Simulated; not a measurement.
**ScAg2: single points about a listed cell**

Aim: see how energy, forces, stress and gap of ScAg2 answer to further strains and shifts, other functionals. Nothing is relaxed unless a step says so.

Program: an electronic-structure code. Level of theory: DFT PBEsol, scalar-relativistic, plane waves, PAW. These are calculated values, not measurements.

## Step 1: The structure to begin with

It takes space group I4/mmm (No. 139, tetragonal). The conventional cell has a = 3.538 Å, b = 3.538 Å, c = 8.926 Å, α = 90.00°, β = 90.00°, γ = 90.00°. Around Sc (site symmetry 4/mmm) lie 10 Ag at 2.91 to 2.98 Å. Ag (site symmetry 4mm) is surrounded by 5 Sc at 2.91 to 2.98 Å and 5 Ag at 2.91 to 2.98 Å.

Coordinates:

```
CELL_PARAMETERS angstrom
-1.76913 1.76913 4.46321
1.76913 -1.76913 4.46321
1.76913 1.76913 -4.46321
ATOMIC_POSITIONS crystal
Sc 0.00000 0.00000 0.00000
Ag 0.66664 0.66664 0.00000
Ag 0.33336 0.33336 0.00000
```

The structure comes from the Materials Project (structure only).

## Step 2: A change within a subgroup

The change: strain xx, yy, zz, yz, xz, xy = +2.7, +1.1, -7.1, +5.9, +0.0, +0.0 %; atoms moved by 0.06 Å root mean square, at most 0.07 Å.

Input file input.yaml:

```yaml
crystal:
  lattice:
    - [-1.8164180262, 2.0510274941, 4.250456283]
    - [1.8164180262, -1.5278501176, 4.0430789579]
    - [1.8164180262, 1.5278501176, -4.0430789579]
  atoms:
    - { symbol: Sc, position: [0.0, -0.0038657291, -0.0038657291] }
    - { symbol: Ag, position: [0.6650977312, 0.6608315431, 0.0081319172] }
    - { symbol: Ag, position: [0.3349022688, 0.3430341861, -0.0042661881] }
basis:
  ecutwfc: 420
kpoints:
  mp_grid: { grid: [14, 14, 14] }
hamiltonian:
  xc: pbesol
scf:
  occupations: { method: gaussian, width: 0.1 }
output:
  forces: true
  stress: true
  eigenvalues: true
```

Run with:

```sh
$ dft run input.yaml --threads 1 --pin off --max-ram 1331MiB --backend cpu --events-out ev --progress --plain --runs-dir out
```

The log of the run, cut to the lines that bear on the results:

```text
Warning: RAYON_NUM_THREADS=1 ignored (pool sized by the plan → 1); use --threads N
[...]
Pseudopotentials: kind: paw
Pseudopotential: Sc, paw, valence charge 11, recommended cutoff 420 eV (normal), Sc.paw
Pseudopotential: Ag, paw, valence charge 19, recommended cutoff 420 eV (normal), Ag.paw
Functional definition: PBEsol
[...]
Crystal: 3 atoms, lattice volume = 53.717 Å³
Basis set: ecut = 420 eV, 1035 PW (Γ), exchange–correlation on 72×64×64 points (8 copies of the dense FFT grid, shifted against one another)
Bands: 30, of which v1, the nominal top of the filled ones, is band 25 counted from 1 (24 counted from 0)
Symmetry: 2 space group operations
Space group: C2 (ITA 5), of the structure as read, at distance tolerance 3.8e-5 Å
k-points: 744 of 2744 (time reversal used)
[...]
SCF iter   1: F=—  HF=-17156.612012 eV  |F-HF|=—  |Δ(HF+E_count)|=         —  Δρ=9.05e-3  dr2=4.03e-2  ethr=1.77e-3  ⟨swp⟩=3.9  Hψ=71723  notcnv=0
[...]
SCF iter   6: F=-17156.600090 eV  HF=-17156.600090 eV  |F-HF|=2.99e-8  |Δ(HF+E_count)|=   6.05e-8  Δρ=1.03e-5  dr2=6.41e-8  ethr=2.04e-10  ⟨swp⟩=7.2  Hψ=84241  notcnv=0
[...]
SCF converged after 6 iterations
Free energy (F): -17156.600090 eV
[...]
E sigma→0 (E₀):  -17156.597590 eV
Entropy (-TS):   -0.005000 eV (-1.667 meV/atom)
Fermi energy:    15.666491 eV
[...]
--- Forces (eV/Å), atoms counted from 1 ---
  atom   1  Sc     0.12654142     0.00000000    -0.00000000
  atom   2  Ag    -0.06327992    -0.29923363     0.91775587
  atom   3  Ag    -0.06327992     0.29923363    -0.91775587
[...]
--- Stress (GPa, compression-positive) ---
       -0.033891       0.000000      -0.000000
        0.000000      -0.225342      -5.407066
       -0.000000      -5.407065      11.104965
  P = ⅓ Tr σ = 3.6152 GPa (36.152 kbar)
--- Band table (eV; the first three rows and the last of 744) ---
[...]
```

Wall time 2.8 min (1 thread of an x86-64 CPU, shared host); peak memory 1.2 GiB.

## Step 3: Functional and cell changed: LDA

Against the listed cell: strain xx, yy, zz, yz, xz, xy = -2.6, -2.6, -1.1, +0.0, +0.0, +0.0 %; atoms moved by 0.03 Å root mean square, at most 0.04 Å.

Input file input.yaml:

```yaml
crystal:
  lattice:
    - [-1.7225834133, 1.7225834133, 4.4127302536]
    - [1.7225834133, -1.7225834133, 4.4127302536]
    - [1.7225834133, 1.7225834133, -4.4127302536]
  atoms:
    - { symbol: Sc, position: [0.0, 0.0, 0.0] }
    - { symbol: Ag, position: [0.6707589454, 0.6707589454, 0.0] }
    - { symbol: Ag, position: [0.3292410546, 0.3292410546, 0.0] }
basis:
  ecutwfc: 420
kpoints:
  mp_grid: { grid: [16, 16, 16] }
hamiltonian:
  xc: lda
scf:
  occupations: { method: gaussian, width: 0.1 }
output:
  forces: true
  stress: true
  eigenvalues: true
  populations: true
```

Run with:

```sh
$ dft run input.yaml --threads 1 --pin off --max-ram 1331MiB --backend cpu --events-out ev --progress --plain --runs-dir out
```

The log of the run, cut to the lines that bear on the results:

```text
Warning: RAYON_NUM_THREADS=1 ignored (pool sized by the plan → 1); use --threads N
[...]
Pseudopotentials: kind: paw
Pseudopotential: Sc, paw, valence charge 11, recommended cutoff 420 eV (normal), Sc.paw
Pseudopotential: Ag, paw, valence charge 19, recommended cutoff 420 eV (normal), Ag.paw
Functional definition: SPW92
[...]
Crystal: 3 atoms, lattice volume = 52.375 Å³
Basis set: ecut = 420 eV, 1039 PW (Γ), FFT grids on a1+a3, a2+a3, a3
Bands: 30, of which v1, the nominal top of the filled ones, is band 25 counted from 1 (24 counted from 0)
Symmetry: 16 space group operations
Space group: I4/mmm (ITA 139), of the structure as read, at distance tolerance 3.7e-5 Å
k-points: 349 of 4096
[...]
SCF iter   1: F=—  HF=-17006.426637 eV  |F-HF|=—  |Δ(HF+E_count)|=         —  Δρ=1.13e-2  dr2=5.16e-2  ethr=1.77e-3  ⟨swp⟩=4.0  Hψ=33518  notcnv=0
[...]
SCF iter   7: F=-17006.411507 eV  HF=-17006.411507 eV  |F-HF|=3.86e-9  |Δ(HF+E_count)|=   4.00e-8  Δρ=3.68e-6  dr2=8.46e-9  ethr=2.04e-10  ⟨swp⟩=7.3  Hψ=40147  notcnv=0
[...]
SCF converged after 7 iterations
Free energy (F): -17006.411507 eV
[...]
E sigma→0 (E₀):  -17006.408651 eV
Entropy (-TS):   -0.005711 eV (-1.904 meV/atom)
Fermi energy:    15.921309 eV
[...]
--- Forces (eV/Å), atoms counted from 1 ---
  atom   1  Sc     0.00000000     0.00000000     0.00000000
  atom   2  Ag    -0.00000000     0.00000000    -0.28142289
  atom   3  Ag     0.00000000     0.00000000     0.28142289
[...]
--- Stress (GPa, compression-positive) ---
       -0.082812       0.000000      -0.000000
        0.000000      -0.082812      -0.000000
        0.000000       0.000000      -2.265801
  P = ⅓ Tr σ = -0.8105 GPa (-8.105 kbar)
--- Band table (eV; the first three rows and the last of 349) ---
[...]
--- Löwdin populations: 3 sites ---
  site symbol       q [e]
     0     Sc     10.9116
     1     Ag     18.7929
     2     Ag     18.7929
  spilling = 0.010257 (of n_electrons = 49.000000)
```

Run time: 65 s. Hardware: 1 thread of an x86-64 CPU, shared host; peak memory 0.61 GiB.

By site:

| atom | Löwdin electrons |
| --- | --- |
| Sc1 | 10.91 |
| Ag2 | 18.79 |
| Ag3 | 18.79 |

The Löwdin counts miss 0.50 of the 49 electrons, which the atomic orbitals do not span, so they are no charges.

## Step 4: All points side by side

| step | case | energy (meV/atom) | pressure (GPa) | largest force (eV/Å) | gap on the mesh (eV) |
| --- | --- | --- | --- | --- | --- |
| 2 | a change within a subgroup | +0.0 | 3.6 | 0.97 | 0.00 |
| 3 | functional and cell changed: LDA | n/a | -0.8 | 0.28 | 0.00 |

Energies are counted from step 2, with the smearing taken to zero. Other atoms or functionals have another zero of energy (n/a). A gap of 0.00 means none on the mesh at this level.
